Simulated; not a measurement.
# CH3NSe2: a spread of methods and bases

Aim: run CH3NSe2 under a spread of inputs, and see what each costs and gives.

Computed with an electronic-structure code, Gaussian basis. Level: the settings change from run to run.

## (1) The relaxed structure

The structure was relaxed beforehand with PBE0-D4 in a triple-zeta def2 set.

7 atoms, charge 0, spin multiplicity 1.

Atoms are counted from 1 here; the program's logs count them from 0.

Bond lengths: N1–C2 1.393 Å, N1–H5 1.011 Å, N1–H6 1.011 Å, C2–Se3 1.927 Å, C2–Se4 2.012 Å, C2–H7 1.084 Å, Se3–Se4 2.350 Å. Angles: C2–N1–H5 112.8°, C2–N1–H6 112.9°, H5–N1–H6 110.6°, N1–C2–Se3 118.2°, N1–C2–Se4 122.7°, N1–C2–H7 113.8°, Se3–C2–Se4 73.2°, Se3–C2–H7 113.5°, Se4–C2–H7 109.4°, C2–Se3–Se4 55.1°, C2–Se4–Se3 51.7°.

## (2) r2SCAN0/def2-mTZVPP

Options: atoms shaken by 0.15 Å, density fitting with def2-universal-jkfit, D3(BJ) with three-body dispersion.

Contents of in.yaml:

```yaml
crystal:
  periodic: [false, false, false]
  atoms:
    - {symbol: N, position_ang: [-0.178163, 1.162480, -0.117014]}
    - {symbol: C, position_ang: [0.192716, -0.244058, 0.087919]}
    - {symbol: Se, position_ang: [-0.109143, -1.569230, -0.835727]}
    - {symbol: Se, position_ang: [0.103990, -1.622762, 1.537642]}
    - {symbol: H, position_ang: [-0.105103, 1.871920, 0.337431]}
    - {symbol: H, position_ang: [-1.548897, 0.594810, -0.207062]}
    - {symbol: H, position_ang: [1.435631, 0.229320, -0.282360]}
basis:
  gaussian: {orbitals: def2-mTZVPP, fitting: {mean_field: def2-universal-jkfit}}
hamiltonian: {xc: {name: r2SCAN0}, dispersion: d3bjatm}
output: {forces: true}
```

Started as:

```sh
$ dft run in.yaml --threads 4 --pin off --events-out ev --progress --plain --max-ram 10444MiB
```

What it wrote (excerpt; [...] marks lines left out):

```text
Functional definition: r2SCAN0
  name "r2SCAN0"
  cite "Bursch, Neugebauer, Ehlert & Grimme, J. Chem. Phys. 156, 134105 (2022) doi:10.1063/5.0086040"
  cite "Furness, Kaplan, Ning, Perdew & Sun, J. Phys. Chem. Lett. 11, 8208 (2020) doi:10.1021/acs.jpclett.0c02405"
  cite "Furness, Kaplan, Ning, Perdew & Sun, J. Phys. Chem. Lett. 11, 9248 (2020) doi:10.1021/acs.jpclett.0c03077"
  parent r2scan
[...]
738 factors; integrals over basis functions are off by at most 4.0e-1 eV
[...]
mean field -133265.80223189 eV, -4897.4279012167 hartree, gradient 4.2e-5 eV, S^2 0.000000; 0 other end points of the search recorded, 0 dependent functions left out
[...]
reference -133265.80223855 eV, -4897.4279014614 hartree; 42, 42 occupied and 88, 88 virtual orbitals, 738 factors
Total energy: -133265.87039369 eV, -4897.4304061168 hartree
Atom 0 at    -0.178163     1.162480    -0.117014 Å, force    -8.671228   -16.675857    -8.873555 eV/Å
Atom 1 at     0.192716    -0.244058     0.087919 Å, force     9.384481    12.207211     3.019924 eV/Å
Atom 2 at    -0.109143    -1.569230    -0.835727 Å, force    -2.888818    -6.884937    -4.345352 eV/Å
Atom 3 at     0.103990    -1.622762     1.537642 Å, force    -0.246961     0.407050    -0.453095 eV/Å
Atom 4 at    -0.105103     1.871920     0.337431 Å, force     1.268377     9.987446     8.349718 eV/Å
Atom 5 at    -1.548897     0.594810    -0.207062 Å, force     3.241683     3.369795     0.267172 eV/Å
Atom 6 at     1.435631     0.229320    -0.282360 Å, force    -2.087535    -2.410707     2.035189 eV/Å
Dipole moment:    -0.003172     0.174047     0.023176 e Å
```

Wall time 3.2 s (4 threads of Arm Neoverse V1, shared host); peak memory 0.27 GiB.

Largest force 20.785 eV/Å, dipole 0.84 D.

## (3) r2SCAN50/pcseg-2

Set apart from the defaults: the search for lower states set to full.

Contents of in.yaml:

```yaml
crystal:
  periodic: [false, false, false]
  atoms:
    - {symbol: N, position_ang: [-0.414072, 0.955299, -0.193211]}
    - {symbol: C, position_ang: [0.421292, -0.158513, -0.143180]}
    - {symbol: Se, position_ang: [-0.132872, -1.754343, -1.069848]}
    - {symbol: Se, position_ang: [0.229410, -1.600443, 1.247455]}
    - {symbol: H, position_ang: [-0.126377, 1.690338, 0.439226]}
    - {symbol: H, position_ang: [-1.387858, 0.723311, -0.050767]}
    - {symbol: H, position_ang: [1.471676, 0.076252, -0.275275]}
basis:
  gaussian: {orbitals: pcseg-2}
hamiltonian: {xc: {name: r2SCAN50}}
scf: {lower_state_search: full}
```

Same command.

What it wrote (excerpt; [...] marks lines left out):

```text
Functional definition: r2SCAN50
  name "r2SCAN50"
  cite "Bursch, Neugebauer, Ehlert & Grimme, J. Chem. Phys. 156, 134105 (2022) doi:10.1063/5.0086040"
  cite "Furness, Kaplan, Ning, Perdew & Sun, J. Phys. Chem. Lett. 11, 8208 (2020) doi:10.1021/acs.jpclett.0c02405"
  cite "Furness, Kaplan, Ning, Perdew & Sun, J. Phys. Chem. Lett. 11, 9248 (2020) doi:10.1021/acs.jpclett.0c03077"
  parent r2scan
[...]
1374 factors; their error is unknown
[...]
mean field -133273.86858620 eV, -4897.7243342701 hartree, gradient 4.6e-5 eV, S^2 0.000000; 0 other end points of the search recorded, 0 dependent functions left out
reference -133273.86859277 eV, -4897.7243345117 hartree; 42, 42 occupied and 146, 146 virtual orbitals, 1374 factors
Total energy: -133273.86859277 eV, -4897.7243345117 hartree
```

Run time: 5.5 s. Hardware: 4 threads of Arm Neoverse V1, shared host; peak memory 0.5 GiB.

## (4) B2PLYP/aug-cc-pVDZ

Set apart from the defaults: atoms shaken by 0.15 Å.

Contents of in.yaml:

```yaml
crystal:
  periodic: [false, false, false]
  atoms:
    - {symbol: N, position_ang: [-0.319555, 0.835544, -0.291633]}
    - {symbol: C, position_ang: [0.389660, 0.124293, -0.118417]}
    - {symbol: Se, position_ang: [-0.003418, -1.644278, -1.087274]}
    - {symbol: Se, position_ang: [0.272712, -1.628792, 1.235272]}
    - {symbol: H, position_ang: [-0.264091, 1.734080, 0.350016]}
    - {symbol: H, position_ang: [-1.367351, 1.100015, -0.164162]}
    - {symbol: H, position_ang: [1.531109, 0.029498, -0.072245]}
basis:
  gaussian: {orbitals: aug-cc-pVDZ}
hamiltonian: {xc: {name: B2PLYP}}
```

Launched as before.

What it wrote (excerpt; [...] marks lines left out):

```text
Functional definition: B2PLYP
  name "B2PLYP"
  cite "Grimme, J. Chem. Phys. 124, 034108 (2006) doi:10.1063/1.2148954"
  cite "Becke, Phys. Rev. A 38, 3098 (1988) doi:10.1103/PhysRevA.38.3098"
  cite "Lee, Yang & Parr, Phys. Rev. B 37, 785 (1988) doi:10.1103/PhysRevB.37.785"
[...]
1537 factors; integrals over basis functions are off by at most 9.5e-4 eV
[...]
mean field -133235.24121174 eV, -4896.3048044414 hartree, gradient 7.4e-6 eV, S^2 0.000000; 0 other end points of the search recorded, 0 dependent functions left out
20 core orbitals not correlated: weight in the atoms' cores, before any rotation towards them, 1.000 or more for the frozen orbitals, at most 0.000 for the correlated occupied ones
reference -133235.24138934 eV, -4896.3048109680 hartree; 22, 22 occupied and 103, 103 virtual orbitals, 1537 factors
second order -21.07808257 eV of doubles, -0.00000000 eV of singles
Total energy: -133240.93247163 eV, -4896.5139543847 hartree
```

Run time: 6 s. Hardware: 4 threads of Arm Neoverse V1, shared host; peak memory 0.46 GiB.

## (5) BHLYP/def2-SVP

Options: charge +1, multiplicity 2, D4 dispersion.

Contents of in.yaml:

```yaml
crystal:
  periodic: [false, false, false]
  atoms:
    - {symbol: N, position_ang: [-0.414072, 0.955299, -0.193211]}
    - {symbol: C, position_ang: [0.421292, -0.158513, -0.143180]}
    - {symbol: Se, position_ang: [-0.132872, -1.754343, -1.069848]}
    - {symbol: Se, position_ang: [0.229410, -1.600443, 1.247455]}
    - {symbol: H, position_ang: [-0.126377, 1.690338, 0.439226]}
    - {symbol: H, position_ang: [-1.387858, 0.723311, -0.050767]}
    - {symbol: H, position_ang: [1.471676, 0.076252, -0.275275]}
basis:
  gaussian: {orbitals: def2-SVP}
total_charge: 1
magnetization: {spin_polarized: true, initial_magnetization: 1}
hamiltonian: {xc: {name: BHLYP}, dispersion: d4}
output: {forces: true}
```

Launched as before.

What it wrote (excerpt; [...] marks lines left out):

```text
Functional definition: BHLYP
  name "BHLYP"
  cite "Becke, J. Chem. Phys. 98, 1372 (1993) doi:10.1063/1.464304"
  cite "Becke, Phys. Rev. A 38, 3098 (1988) doi:10.1103/PhysRevA.38.3098"
  cite "Lee, Yang & Parr, Phys. Rev. B 37, 785 (1988) doi:10.1103/PhysRevB.37.785"
[...]
1061 factors; integrals over basis functions are off by at most 1.5e-3 eV
[...]
mean field -133246.25787224 eV, -4896.7096592475 hartree, gradient 3.2e-5 eV, S^2 0.757151; 2 other end points of the search recorded, 0 dependent functions left out
[...]
reference -133246.25802066 eV, -4896.7096647016 hartree; 42, 41 occupied and 65, 66 virtual orbitals, 1061 factors
Total energy: -133246.51232783 eV, -4896.7190103177 hartree
Atom 0 at    -0.414072     0.955299    -0.193211 Å, force     0.413340    -1.472555     0.672544 eV/Å
Atom 1 at     0.421292    -0.158513    -0.143180 Å, force    -0.311693     1.810300    -0.712233 eV/Å
Atom 2 at    -0.132872    -1.754343    -1.069848 Å, force     0.165057    -0.187246     1.336824 eV/Å
Atom 3 at     0.229410    -1.600443     1.247455 Å, force    -0.383198    -0.673233    -0.981278 eV/Å
Atom 4 at    -0.126377     1.690338     0.439226 Å, force     0.081665     0.256356    -0.239439 eV/Å
Atom 5 at    -1.387858     0.723311    -0.050767 Å, force    -0.097749     0.264738    -0.132181 eV/Å
Atom 6 at     1.471676     0.076252    -0.275275 Å, force     0.132578     0.001639     0.055762 eV/Å
Dipole moment:     0.019578     0.431283     0.176693 e Å
```

Wall time 4.6 s (4 threads of Arm Neoverse V1, shared host); peak memory 0.37 GiB.

Largest force 1.970 eV/Å, ⟨S²⟩ 0.757.

## (6) wB97X-V/aug-pcseg-2

This run has atoms shaken by 0.08 Å, finite nuclei.

Contents of in.yaml:

```yaml
crystal:
  periodic: [false, false, false]
  atoms:
    - {symbol: N, position_ang: [-0.408622, 0.901768, -0.281804]}
    - {symbol: C, position_ang: [0.467461, -0.260051, -0.264210]}
    - {symbol: Se, position_ang: [-0.102651, -1.652159, -1.059198]}
    - {symbol: Se, position_ang: [0.241611, -1.622243, 1.259529]}
    - {symbol: H, position_ang: [-0.113789, 1.607674, 0.532151]}
    - {symbol: H, position_ang: [-1.434549, 0.730763, -0.070325]}
    - {symbol: H, position_ang: [1.696064, 0.035503, -0.303592]}
basis:
  gaussian: {orbitals: aug-pcseg-2, nuclear_model: gaussian}
hamiltonian: {xc: {name: wB97X-V}}
output: {forces: true}
```

Same command.

What it wrote (excerpt; [...] marks lines left out):

```text
Functional definition: wB97X-V
  name "wB97X-V"
  cite "Mardirossian & Head-Gordon, Phys. Chem. Chem. Phys. 16, 9904 (2014) doi:10.1039/C3CP54374A"
  cite "Becke, J. Chem. Phys. 107, 8554 (1997) doi:10.1063/1.475007"
  cite "Vydrov & Van Voorhis, J. Chem. Phys. 133, 244103 (2010) doi:10.1063/1.3521275"
[...]
      + integral(e_c_pw_opposite_spin*poly(b97_u_opposite, cos0, cos1)) + vv10(b, c)
1475 factors; their error is unknown
492 factors; integrals over basis functions are off by at most 3.2e-5 eV
[...]
mean field -133263.34495712 eV, -4897.3375980346 hartree, gradient 3.3e-5 eV, S^2 0.000000; 0 other end points of the search recorded, 0 dependent functions left out
[...]
reference -133263.34495414 eV, -4897.3375979250 hartree; 42, 42 occupied and 237, 237 virtual orbitals, 1475 factors
Total energy: -133263.34495414 eV, -4897.3375979250 hartree
Atom 0 at    -0.408622     0.901768    -0.281804 Å, force     0.415276     1.969792     3.019148 eV/Å
Atom 1 at     0.467461    -0.260051    -0.264210 Å, force     3.969674     6.441603     3.162643 eV/Å
Atom 2 at    -0.102651    -1.652159    -1.059198 Å, force    -1.832944    -5.397628    -2.726857 eV/Å
Atom 3 at     0.241611    -1.622243     1.259529 Å, force     0.023187     0.063077    -0.432381 eV/Å
Atom 4 at    -0.113789     1.607674     0.532151 Å, force    -0.629813    -1.976517    -2.482998 eV/Å
Atom 5 at    -1.434549     0.730763    -0.070325 Å, force     1.846061    -0.447347    -0.544076 eV/Å
Atom 6 at     1.696064     0.035503    -0.303592 Å, force    -3.791441    -0.652980     0.004520 eV/Å
Dipole moment:    -0.010238     0.314404     0.084414 e Å
```

Run time: 19 s. Hardware: 4 threads of Arm Neoverse V1, shared host; peak memory 1.4 GiB.

Largest force 8.201 eV/Å, dipole 1.56 D.

## (7) CCSD(T)/6-31G

Set apart from the defaults: density fitting with def2-universal-jkfit.

Contents of in.yaml:

```yaml
crystal:
  periodic: [false, false, false]
  atoms:
    - {symbol: N, position_ang: [-0.414072, 0.955299, -0.193211]}
    - {symbol: C, position_ang: [0.421292, -0.158513, -0.143180]}
    - {symbol: Se, position_ang: [-0.132872, -1.754343, -1.069848]}
    - {symbol: Se, position_ang: [0.229410, -1.600443, 1.247455]}
    - {symbol: H, position_ang: [-0.126377, 1.690338, 0.439226]}
    - {symbol: H, position_ang: [-1.387858, 0.723311, -0.050767]}
    - {symbol: H, position_ang: [1.471676, 0.076252, -0.275275]}
basis:
  gaussian: {orbitals: 6-31G, fitting: {mean_field: def2-universal-jkfit}}
hamiltonian: {xc: {name: HF}}
correlation: {method: ccsd_t}
```

The command is unchanged.

What it wrote (excerpt; [...] marks lines left out):

```text
Functional definition: HF
  name "HF"
  cite "Fock, Z. Phys. 61, 126 (1930) doi:10.1007/BF01340294"
  parent pbe
[...]
738 factors; integrals over basis functions are off by at most 3.7e-2 eV
[...]
mean field -133143.80445464 eV, -4892.9445655959 hartree, gradient 2.4e-6 eV, S^2 0.000000; 0 other end points of the search recorded, 0 dependent functions left out
20 core orbitals not correlated: weight in the atoms' cores, before any rotation towards them, 1.000 or more for the frozen orbitals, at most 0.000 for the correlated occupied ones
reference -133143.80445464 eV, -4892.9445655959 hartree; 22, 22 occupied and 40, 40 virtual orbitals, 738 factors
second order -16.23482903 eV of doubles, -0.00000000 eV of singles
cycle   1  -15.91648550 eV  change    3.2e-1 eV  update   8.6e-2
[...]
cycle  10  -16.39502839 eV  change    4.9e-5 eV  update   3.2e-5
perturbative correction -0.32492836 eV, -0.0119408971 hartree
Total energy: -133160.52441139 eV, -4893.5590126733 hartree
```

It took 2.2 s on 4 threads of Arm Neoverse V1, shared host.

T1 0.008.

## (8) wB97X-V/pcseg-2

Options: unrestricted orbitals, atoms shaken by 0.15 Å, the search for lower states set to off.

Contents of in.yaml:

```yaml
crystal:
  periodic: [false, false, false]
  atoms:
    - {symbol: N, position_ang: [-0.266892, 1.087440, -0.085710]}
    - {symbol: C, position_ang: [0.382217, -0.135234, -0.128204]}
    - {symbol: Se, position_ang: [-0.226199, -1.753357, -0.978281]}
    - {symbol: Se, position_ang: [-0.058628, -1.624799, 1.240945]}
    - {symbol: H, position_ang: [-0.100959, 1.594796, 0.504745]}
    - {symbol: H, position_ang: [-1.426365, 0.676228, -0.316040]}
    - {symbol: H, position_ang: [1.227302, 0.204798, -0.698835]}
basis:
  gaussian: {orbitals: pcseg-2}
magnetization: {spin_polarized: true, initial_magnetization: 0}
hamiltonian: {xc: {name: wB97X-V}}
scf: {lower_state_search: off}
output: {forces: true}
```

The command is unchanged.

What it wrote (excerpt; [...] marks lines left out):

```text
Functional definition: wB97X-V
  name "wB97X-V"
  cite "Mardirossian & Head-Gordon, Phys. Chem. Chem. Phys. 16, 9904 (2014) doi:10.1039/C3CP54374A"
  cite "Becke, J. Chem. Phys. 107, 8554 (1997) doi:10.1063/1.475007"
  cite "Vydrov & Van Voorhis, J. Chem. Phys. 133, 244103 (2010) doi:10.1063/1.3521275"
[...]
      + integral(e_c_pw_opposite_spin*poly(b97_u_opposite, cos0, cos1)) + vv10(b, c)
[...]
1238 factors; their error is unknown
230 factors; integrals over basis functions are off by at most 3.9e-5 eV
[...]
mean field -133261.43399343 eV, -4897.2673714143 hartree, gradient 6.7e-6 eV, S^2 0.000000; 0 other end points of the search recorded, 0 dependent functions left out
[...]
reference -133261.43399164 eV, -4897.2673713486 hartree; 42, 42 occupied and 146, 146 virtual orbitals, 1238 factors
Total energy: -133261.43399164 eV, -4897.2673713486 hartree
Atom 0 at    -0.266892     1.087440    -0.085710 Å, force   -11.016110   -15.205686   -16.804445 eV/Å
Atom 1 at     0.382217    -0.135234    -0.128204 Å, force     0.779821    -0.202118    -0.424124 eV/Å
Atom 2 at    -0.226199    -1.753357    -0.978281 Å, force    -0.950398     0.242994    -2.054701 eV/Å
Atom 3 at    -0.058628    -1.624799     1.240945 Å, force     1.187116     1.018042     1.322568 eV/Å
Atom 4 at    -0.100959     1.594796     0.504745 Å, force     3.592527    12.674583    15.214329 eV/Å
Atom 5 at    -1.426365     0.676228    -0.316040 Å, force     4.114987     2.924030     1.653013 eV/Å
Atom 6 at     1.227302     0.204798    -0.698835 Å, force     2.292057    -1.451844     1.093359 eV/Å
Dipole moment:    -0.050581     0.265549     0.029905 e Å
Checks for a lower state left out: stability, starts, cluster_reference, orbital_swaps, neighbouring_geometries, increment
```

It took 11 s on 4 threads of Arm Neoverse V1, shared host; peak memory 0.8 GiB.

Largest force 25.198 eV/Å, dipole 1.31 D, ⟨S²⟩ 0.000.

## (9) rPW86-PBE/aug-cc-pVTZ

Set apart from the defaults: finite nuclei.

Contents of in.yaml:

```yaml
crystal:
  periodic: [false, false, false]
  atoms:
    - {symbol: N, position_ang: [-0.414072, 0.955299, -0.193211]}
    - {symbol: C, position_ang: [0.421292, -0.158513, -0.143180]}
    - {symbol: Se, position_ang: [-0.132872, -1.754343, -1.069848]}
    - {symbol: Se, position_ang: [0.229410, -1.600443, 1.247455]}
    - {symbol: H, position_ang: [-0.126377, 1.690338, 0.439226]}
    - {symbol: H, position_ang: [-1.387858, 0.723311, -0.050767]}
    - {symbol: H, position_ang: [1.471676, 0.076252, -0.275275]}
basis:
  gaussian: {orbitals: aug-cc-pVTZ, nuclear_model: gaussian}
hamiltonian: {xc: {name: rPW86-PBE}}
output: {forces: true}
```

Same command.

What it wrote (excerpt; [...] marks lines left out):

```text
Functional definition: rPW86-PBE
  name "rPW86-PBE"
  cite "Murray, Lee & Langreth, J. Chem. Theory Comput. 5, 2754 (2009) doi:10.1021/ct900365q"
  cite "Perdew, Burke & Ernzerhof, Phys. Rev. Lett. 77, 3865 (1996) doi:10.1103/PhysRevLett.77.3865"
  parent pbe
[...]
1464 factors; their error is unknown
[...]
mean field -133328.44623820 eV, -4899.7300259872 hartree, gradient 2.0e-5 eV, S^2 0.000000; 0 other end points of the search recorded, 0 dependent functions left out
[...]
reference -133328.44637152 eV, -4899.7300308864 hartree; 42, 42 occupied and 237, 237 virtual orbitals, 1464 factors
Total energy: -133328.44637152 eV, -4899.7300308864 hartree
Atom 0 at    -0.414072     0.955299    -0.193211 Å, force    -0.115542     0.336807    -0.186200 eV/Å
Atom 1 at     0.421292    -0.158513    -0.143180 Å, force     0.471299     0.366248    -0.101075 eV/Å
Atom 2 at    -0.132872    -1.754343    -1.069848 Å, force    -0.265677    -0.553191    -0.960649 eV/Å
Atom 3 at     0.229410    -1.600443     1.247455 Å, force     0.068747    -0.419732     1.088458 eV/Å
Atom 4 at    -0.126377     1.690338     0.439226 Å, force     0.043043     0.227951     0.138758 eV/Å
Atom 5 at    -1.387858     0.723311    -0.050767 Å, force    -0.262779    -0.011673     0.029546 eV/Å
Atom 6 at     1.471676     0.076252    -0.275275 Å, force     0.060909     0.053590    -0.008838 eV/Å
Dipole moment:    -0.017577     0.421590     0.090505 e Å
```

Run time: 13 s. Hardware: 4 threads of Arm Neoverse V1, shared host; peak memory 0.53 GiB.

Largest force 1.169 eV/Å, dipole 2.07 D.

## (10) r2SCANh/def2-TZVPP

Edit in.yaml of step 9 so:

```diff
@@ -11,4 +11,4 @@
 basis:
-  gaussian: {orbitals: aug-cc-pVTZ, nuclear_model: gaussian}
-hamiltonian: {xc: {name: rPW86-PBE}}
+  gaussian: {orbitals: def2-TZVPP}
+hamiltonian: {xc: {name: r2SCANh}}
 output: {forces: true}
```

The command is unchanged.

What it wrote (excerpt; [...] marks lines left out):

```text
Functional definition: r2SCANh
  name "r2SCANh"
  cite "Bursch, Neugebauer, Ehlert & Grimme, J. Chem. Phys. 156, 134105 (2022) doi:10.1063/5.0086040"
  cite "Furness, Kaplan, Ning, Perdew & Sun, J. Phys. Chem. Lett. 11, 8208 (2020) doi:10.1021/acs.jpclett.0c02405"
  cite "Furness, Kaplan, Ning, Perdew & Sun, J. Phys. Chem. Lett. 11, 9248 (2020) doi:10.1021/acs.jpclett.0c03077"
  parent r2scan
[...]
1292 factors; their error is unknown
[...]
mean field -133273.56475980 eV, -4897.7131688558 hartree, gradient 7.9e-5 eV, S^2 0.000000; 0 other end points of the search recorded, 0 dependent functions left out
[...]
reference -133273.56476850 eV, -4897.7131691755 hartree; 42, 42 occupied and 158, 158 virtual orbitals, 1292 factors
Total energy: -133273.56476850 eV, -4897.7131691755 hartree
Atom 0 at    -0.414072     0.955299    -0.193211 Å, force    -0.067908     0.052960     0.024845 eV/Å
Atom 1 at     0.421292    -0.158513    -0.143180 Å, force     0.136228     0.125204    -0.061008 eV/Å
Atom 2 at    -0.132872    -1.754343    -1.069848 Å, force    -0.027440    -0.041550    -0.056737 eV/Å
Atom 3 at     0.229410    -1.600443     1.247455 Å, force    -0.009343    -0.086076     0.114571 eV/Å
Atom 4 at    -0.126377     1.690338     0.439226 Å, force    -0.023188    -0.059767    -0.041032 eV/Å
Atom 5 at    -1.387858     0.723311    -0.050767 Å, force     0.080009     0.017194     0.003538 eV/Å
Atom 6 at     1.471676     0.076252    -0.275275 Å, force    -0.088359    -0.007965     0.015822 eV/Å
Dipole moment:    -0.019272     0.471294     0.094116 e Å
```

It took 6.5 s on 4 threads of Arm Neoverse V1, shared host; peak memory 0.63 GiB.

Largest force 0.195 eV/Å, dipole 2.31 D.

## (11) The runs in one table

| level | charge | multiplicity | geometry | functions | energy (eV) | time |
| --- | --- | --- | --- | --- | --- | --- |
| r2SCAN0/def2-mTZVPP | 0 | 1 | shaken | 130 | -133265.870 | 3.2 s |
| r2SCAN50/pcseg-2 | 0 | 1 | relaxed | 188 | -133273.869 | 5.5 s |
| B2PLYP/aug-cc-pVDZ | 0 | 1 | shaken | 145 | -133240.932 | 6 s |
| BHLYP/def2-SVP | 1 | 2 | relaxed | 107 | -133246.512 | 4.6 s |
| wB97X-V/aug-pcseg-2 | 0 | 1 | shaken | 279 | -133263.345 | 19 s |
| CCSD(T)/6-31G | 0 | 1 | relaxed | 82 | -133160.524 | 2.2 s |
| wB97X-V/pcseg-2 | 0 | 1 | shaken | 188 | -133261.434 | 11 s |
| rPW86-PBE/aug-cc-pVTZ | 0 | 1 | relaxed | 279 | -133328.446 | 13 s |
| r2SCANh/def2-TZVPP | 0 | 1 | relaxed | 200 | -133273.565 | 6.5 s |

## (12) Results

```
                                         quantity                      value
                                             runs                          9
                                         quickest       CCSD(T)/6-31G, 2.2 s
                                          slowest  wB97X-V/aug-pcseg-2, 19 s
spread of total energies, same state and geometry                   167.9 eV
                  dipole, same state and geometry             2.07 to 2.31 D
```

**Reading.** wB97X-V/aug-pcseg-2 took 9 times as long as CCSD(T)/6-31G. The jobs differ in tasks and options as well as level. Total energies at one charge and spin differ by 168 eV between levels, so only differences within one level mean anything. At the PBE0-D4/def2-TZVP geometry and in the same state, the sound runs without point charges leave forces up to 1.17 eV/Å (rPW86-PBE/aug-cc-pVTZ), against 25.2 eV/Å where the atoms were moved.
